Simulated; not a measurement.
# SnH2+ (doublet): one geometry, many settings at angle H2–Sn1–H3 = 160.7°, part 2 of 2

Gaussian basis; the settings change from run to run.

## 7. CCSD/def2-SVP

in.yaml

```yaml
crystal:
  periodic: [false, false, false]
  atoms:
    - {symbol: Sn, position_ang: [-0.004634, 0.000000, 0.000000]}
    - {symbol: H, position_ang: [0.272860, 0.000000, -1.631976]}
    - {symbol: H, position_ang: [0.272860, 0.000000, 1.631976]}
basis:
  gaussian: {orbitals: def2-SVP}
total_charge: 1
magnetization: {spin_polarized: true, initial_magnetization: 1}
hamiltonian: {xc: {name: r2SCAN}}
correlation: {method: ccsd, electrons: all, diis_vectors: 12}
```

Command:

```sh
dft run in.yaml --threads 1 --pin off --events-out ev --progress --plain --max-ram 2393MiB
```

The program printed:

```text
Functional definition: r2SCAN
  name "r2SCAN"
  cite "Furness, Kaplan, Ning, Perdew & Sun, J. Phys. Chem. Lett. 11, 8208 (2020) doi:10.1021/acs.jpclett.0c02405"
  cite "Furness, Kaplan, Ning, Perdew & Sun, J. Phys. Chem. Lett. 11, 9248 (2020) doi:10.1021/acs.jpclett.0c03077"
  parent r2scan
  parameter k0 = 0.174
  parameter k1 = 0.065
  parameter a1 = 4.9479
  exchange = r2scan_x(k0 = k0, k1 = k1, a1 = a1)
  correlation = r2scan_c
444 factors; integrals over basis functions are off by at most 4.8e-4 eV
mean field evaluation 1: about -5854.8560 eV, gradient 7.6e0 eV
mean field evaluation 2: about -5854.8532 eV, gradient 7.6e0 eV
mean field evaluation 4: about -5855.5025 eV, gradient 1.0e0 eV
mean field evaluation 8: about -5855.5111 eV, gradient 2.9e-2 eV
mean field evaluation 16: about -5855.5111 eV, gradient 1.2e-6 eV
mean field evaluation 32: about -5855.5114 eV, gradient 2.4e-1 eV
mean field -5855.51110427 eV, -215.1860640740 hartree, gradient 9.4e-7 eV, S^2 0.752283; 6 other end points of the search recorded, 0 dependent functions left out
reference -5827.34057977 eV, -214.1508163933 hartree; 12, 11 occupied and 24, 25 virtual orbitals, 444 factors
second order -2.85518629 eV of doubles, -0.25147635 eV of singles
cycle   1  -3.34556026 eV  change   -2.4e-1 eV  update   5.4e-2
cycle   2  -3.49696792 eV  change   -1.5e-1 eV  update   1.8e-2
cycle   3  -3.51414292 eV  change   -1.7e-2 eV  update   5.9e-3
cycle   4  -3.51577194 eV  change   -1.6e-3 eV  update   1.9e-3
cycle   5  -3.51563469 eV  change    1.4e-4 eV  update   7.7e-4
cycle   6  -3.51558963 eV  change    4.5e-5 eV  update   4.3e-4
cycle   7  -3.51559924 eV  change   -9.6e-6 eV  update   2.5e-4
cycle   8  -3.51564069 eV  change   -4.1e-5 eV  update   8.5e-5
cycle   9  -3.51561687 eV  change    2.4e-5 eV  update   2.2e-5
Total energy: -5830.85619664 eV, -214.2800129304 hartree
```

Run time: 6 s. Hardware: 1 thread of AMD EPYC, shared host.

From the report: ⟨S²⟩ of the determinant 0.752 (pure doublet: 0.75); correlation -3.5156 eV; T1 0.015; largest double amplitude 0.09. The orbitals are Kohn-Sham ones, so correlation energy and T1 don't compare with those on Hartree-Fock orbitals.

## 8. CCSD(T) on UHF/def2-SVP

in.yaml

```yaml
crystal:
  periodic: [false, false, false]
  atoms:
    - {symbol: Sn, position_ang: [-0.004634, 0.000000, 0.000000]}
    - {symbol: H, position_ang: [0.272860, 0.000000, -1.631976]}
    - {symbol: H, position_ang: [0.272860, 0.000000, 1.631976]}
basis:
  gaussian: {orbitals: def2-SVP, point_charges: [{charge: -0.50, position_ang: [3.551, -0.666, -0.378]}]}
total_charge: 1
magnetization: {spin_polarized: true, initial_magnetization: 1}
correlation: {method: ccsd_t, electrons: all, diis_vectors: 1}
```

The command is unchanged.

The program printed:

```text
Functional definition: HF
  name "HF"
  cite "Fock, Z. Phys. 61, 126 (1930) doi:10.1007/BF01340294"
  parent pbe
  exchange = exact_x
  correlation = 0
444 factors; integrals over basis functions are off by at most 4.9e-4 eV
mean field evaluation 1: about -5829.3094 eV, gradient 5.7e0 eV
mean field evaluation 2: about -5829.3140 eV, gradient 5.7e0 eV
mean field evaluation 4: about -5829.7302 eV, gradient 5.2e-1 eV
mean field evaluation 8: about -5829.7448 eV, gradient 1.8e-2 eV
mean field evaluation 16: about -5829.7334 eV, gradient 2.8e-1 eV
mean field evaluation 32: about -5829.7448 eV, gradient 2.8e-5 eV
mean field evaluation 64: about -5829.2521 eV, gradient 2.6e-3 eV
mean field evaluation 96: about -5829.2521 eV, gradient 1.9e-2 eV
mean field -5829.74477342 eV, -214.2391688801 hartree, gradient 3.6e-6 eV, S^2 0.753597; 7 other end points of the search recorded, 0 dependent functions left out
determinant -5829.74477342 eV, -214.2391688801 hartree, with singles and doubles -5832.90442247 eV, -214.3552838411 hartree
determinant -5829.25206013 eV, -214.2210620008 hartree, with singles and doubles -5832.48791584 eV, -214.3399775048 hartree
determinant -5826.92421992 eV, -214.1355154509 hartree, with singles and doubles -5830.24897965 eV, -214.2576981174 hartree
determinant -5829.74477342 eV, -214.2391688801 hartree, with singles and doubles -5832.90442795 eV, -214.3552840427 hartree
determinant -5829.25206013 eV, -214.2210620008 hartree, with singles and doubles -5832.48781531 eV, -214.3399738105 hartree
reference -5829.74477342 eV, -214.2391688801 hartree; 12, 11 occupied and 24, 25 virtual orbitals, 444 factors
second order -2.62602428 eV of doubles, -0.00000000 eV of singles
cycle   1  -3.15965552 eV  change   -9.8e-7 eV  update   1.1e-6
perturbative correction -0.07217301 eV, -0.0026523093 hartree
Total energy: -5832.97660195 eV, -214.3579363880 hartree
```

Run time: 7 s. Hardware: 1 thread of AMD EPYC, shared host.

From the report: ⟨S²⟩ of the determinant 0.754 (pure doublet: 0.75); correlation -3.2318 eV; T1 0.008; largest double amplitude 0.08.

## 9. BCCD(T) on ROHF/def2-SVP

in.yaml

```yaml
crystal:
  periodic: [false, false, false]
  atoms:
    - {symbol: Sn, position_ang: [-0.004634, 0.000000, 0.000000]}
    - {symbol: H, position_ang: [0.272860, 0.000000, -1.631976]}
    - {symbol: H, position_ang: [0.272860, 0.000000, 1.631976]}
basis:
  gaussian: {orbitals: def2-SVP}
total_charge: 1
magnetization: {spin_polarized: false, initial_magnetization: 1}
correlation: {method: bccd_t, electrons: outside_noble_gas}
accuracy: high
```

Launched as before.

The program printed:

```text
Functional definition: HF
  name "HF"
  cite "Fock, Z. Phys. 61, 126 (1930) doi:10.1007/BF01340294"
  parent pbe
  exchange = exact_x
  correlation = 0
811 factors; integrals over basis functions are off by at most 3.0e-9 eV
mean field evaluation 1: about -5827.2539 eV, gradient 6.5e0 eV
mean field evaluation 2: about -5827.2789 eV, gradient 6.6e0 eV
mean field evaluation 4: about -5827.6474 eV, gradient 3.1e-1 eV
mean field evaluation 8: about -5827.6485 eV, gradient 7.3e-5 eV
mean field evaluation 16: about -5827.2540 eV, gradient 6.5e0 eV
mean field evaluation 32: about -5827.0634 eV, gradient 6.2e-9 eV
mean field evaluation 64: about -5827.0630 eV, gradient 1.8e-1 eV
mean field evaluation 96: about -5827.0634 eV, gradient 2.4e-4 eV
mean field evaluation 128: about -5824.9193 eV, gradient 1.4e0 eV
mean field -5827.64853218 eV, -214.1621334357 hartree, gradient 1.2e-8 eV, S^2 0.750000; 6 other end points of the search recorded, 0 dependent functions left out
mean field evaluation 160: about -5827.1871 eV, gradient 1.3e-4 eV
determinant -5827.64853218 eV, -214.1621334357 hartree, with singles and doubles -5829.72508675 eV, -214.2384454086 hartree
determinant -5827.06340537 eV, -214.1406304220 hartree, with singles and doubles -5829.27229973 eV, -214.2218057925 hartree
determinant -5827.64853218 eV, -214.1621334357 hartree, with singles and doubles -5829.71399290 eV, -214.2380377171 hartree
determinant -5827.06340537 eV, -214.1406304220 hartree, with singles and doubles -5829.25878772 eV, -214.2213092352 hartree
9 core orbitals not correlated: weight in the atoms' cores, before any rotation towards them, 0.998 or more for the frozen orbitals, at most 0.002 for the correlated occupied ones
reference -5827.64853218 eV, -214.1621334357 hartree; 3, 2 occupied and 24, 25 virtual orbitals, 811 factors
second order -1.52135489 eV of doubles, -0.02191666 eV of singles
cycle   1  -2.06538044 eV  change    8.0e-5 eV  update   1.9e-3
cycle   2  -2.06501006 eV  change    3.7e-4 eV  update   5.8e-4
cycle   3  -2.06487311 eV  change    1.4e-4 eV  update   2.7e-4
cycle   4  -2.06495069 eV  change   -7.8e-5 eV  update   1.2e-4
cycle   5  -2.06498786 eV  change   -3.7e-5 eV  update   7.0e-5
cycle   6  -2.06498022 eV  change    7.6e-6 eV  update   3.6e-5
cycle   7  -2.06497413 eV  change    6.1e-6 eV  update   1.4e-5
cycle   8  -2.06497152 eV  change    2.6e-6 eV  update   3.8e-6
cycle   9  -2.06497084 eV  change    6.8e-7 eV  update   1.1e-6
cycle  10  -2.06497077 eV  change    6.8e-8 eV  update   2.9e-7
cycle  11  -2.06497086 eV  change   -8.1e-8 eV  update   1.0e-7
cycle  12  -2.06497089 eV  change   -3.5e-8 eV  update   3.9e-8
cycle  13  -2.06497089 eV  change   4.4e-11 eV  update   2.1e-8
cycle  14  -2.06497074 eV  change    1.5e-7 eV  update   9.6e-8
cycle  15  -2.06497070 eV  change    4.6e-8 eV  update   3.1e-8
cycle  16  -2.06497068 eV  change    1.3e-8 eV  update   8.5e-9
cycle  17  -2.06497068 eV  change    2.0e-9 eV  update   2.6e-9
cycle  18  -2.06497068 eV  change   2.2e-11 eV  update  7.9e-10
cycle  19  -2.06497068 eV  change  -1.5e-10 eV  update  1.8e-10
perturbative correction -0.03632282 eV, -0.0013348391 hartree
Total energy: -5829.74982569 eV, -214.2393545476 hartree
```

Run time: 4.6 s. Hardware: 1 thread of AMD EPYC, shared host.

From the report: correlation -2.1013 eV; largest double amplitude 0.09.

## 10. BCCD(T) on ROHF/def2-SVP

in.yaml, as its differences from that of step 9:

```diff
@@ -10,3 +10,2 @@
 magnetization: {spin_polarized: false, initial_magnetization: 1}
-correlation: {method: bccd_t, electrons: outside_noble_gas}
-accuracy: high
+correlation: {method: bccd_t, electrons: all}
```

The command is unchanged.

The program printed:

```text
Functional definition: HF
  name "HF"
  cite "Fock, Z. Phys. 61, 126 (1930) doi:10.1007/BF01340294"
  parent pbe
  exchange = exact_x
  correlation = 0
444 factors; integrals over basis functions are off by at most 4.8e-4 eV
mean field evaluation 1: about -5827.2767 eV, gradient 6.5e0 eV
mean field evaluation 2: about -5827.2808 eV, gradient 6.5e0 eV
mean field evaluation 4: about -5827.6473 eV, gradient 3.1e-1 eV
mean field evaluation 8: about -5827.6485 eV, gradient 7.0e-4 eV
mean field evaluation 16: about -5826.6173 eV, gradient 7.5e0 eV
mean field evaluation 32: about -5827.5984 eV, gradient 1.4e0 eV
mean field evaluation 64: about -5824.9535 eV, gradient 1.7e0 eV
mean field evaluation 96: about -5825.1227 eV, gradient 2.6e0 eV
mean field -5827.64848446 eV, -214.1621316818 hartree, gradient 4.8e-6 eV, S^2 0.750000; 6 other end points of the search recorded, 0 dependent functions left out
mean field evaluation 128: about -5827.5001 eV, gradient 4.1e0 eV
determinant -5827.64848446 eV, -214.1621316818 hartree, with singles and doubles -5830.86373982 eV, -214.2802901369 hartree
determinant -5827.06335897 eV, -214.1406287167 hartree, with singles and doubles -5830.41722995 eV, -214.2638812019 hartree
determinant -5827.64848446 eV, -214.1621316818 hartree, with singles and doubles -5830.86367824 eV, -214.2802878740 hartree
determinant -5827.06335897 eV, -214.1406287167 hartree, with singles and doubles -5830.41721193 eV, -214.2638805399 hartree
reference -5827.64848446 eV, -214.1621316818 hartree; 12, 11 occupied and 24, 25 virtual orbitals, 444 factors
second order -2.65179355 eV of doubles, -0.02792743 eV of singles
cycle   1  -3.21104439 eV  change    4.1e-3 eV  update   2.7e-3
cycle   2  -3.20975995 eV  change    1.3e-3 eV  update   7.0e-4
cycle   3  -3.20975673 eV  change    3.2e-6 eV  update   3.4e-4
cycle   4  -3.20978330 eV  change   -2.7e-5 eV  update   1.6e-4
cycle   5  -3.20984695 eV  change   -6.4e-5 eV  update   8.8e-5
cycle   6  -3.20982527 eV  change    2.2e-5 eV  update   4.6e-5
cycle   7  -3.20981935 eV  change    5.9e-6 eV  update   1.9e-5
perturbative correction -0.08045324 eV, -0.0029566021 hartree
Total energy: -5830.93875705 eV, -214.2830469695 hartree
```

It took 8 s on 1 thread of AMD EPYC, shared host.

From the report: correlation -3.2903 eV; largest double amplitude 0.09.

## 11. All runs side by side

Where basis and cores are those of an earlier FCI/def2-SVP run (-5829.7630 eV), and the state is the same kind, the miss against it is given. † marks a result that the program doubts.

| level | correlated | functions | energy (eV) | from FCI (meV) | time |
| --- | --- | --- | --- | --- | --- |
| CASSCF(1,8)/def2-SVP (mean of several states, beside a point charge) |  | 36 | -5821.3682 |  | 0.95 s |
| MP2 on ROHF/def2-SVP | outside noble gas | 36 | -5829.1917 | 571.2 | 0.73 s |
| CCSD on UHF/def2-SVP | valence | 36 | -5830.4065 |  | 3.3 s |
| CASSCF(3,6)/def2-SVP † |  | 36 | -5828.4398 |  | 6.5 s |
| NEVPT4(SD)(5,3)/def2-SVP (relativity set) | outside noble gas | 36 | -5829.6017 |  | 1.7 s |
| CCSD/def2-SVP (on r2SCAN orbitals) | all | 36 | -5830.8562 |  | 6 s |
| CCSD(T) on UHF/def2-SVP (beside a point charge) | all | 36 | -5832.9766 |  | 7 s |
| BCCD(T) on ROHF/def2-SVP | outside noble gas | 36 | -5829.7498 | 13.1 | 4.6 s |
| BCCD(T) on ROHF/def2-SVP | all | 36 | -5830.9388 |  | 8 s |

## 12. Outcome

The summary covers parts 1 to 2.

| quantity | value |
| --- | --- |
| runs | 9 |
| quickest | MP2 on ROHF/def2-SVP, 0.73 s |
| slowest | BCCD(T) on ROHF/def2-SVP, 8 s |

Total energies in different bases, with other cores or another treatment of relativity can't be set against each other. BCCD(T) on ROHF/def2-SVP took 11 times as long as MP2 on ROHF/def2-SVP; the jobs differ in more than the method. Among the correlated runs with a miss given, it spans +13 to +571 meV.
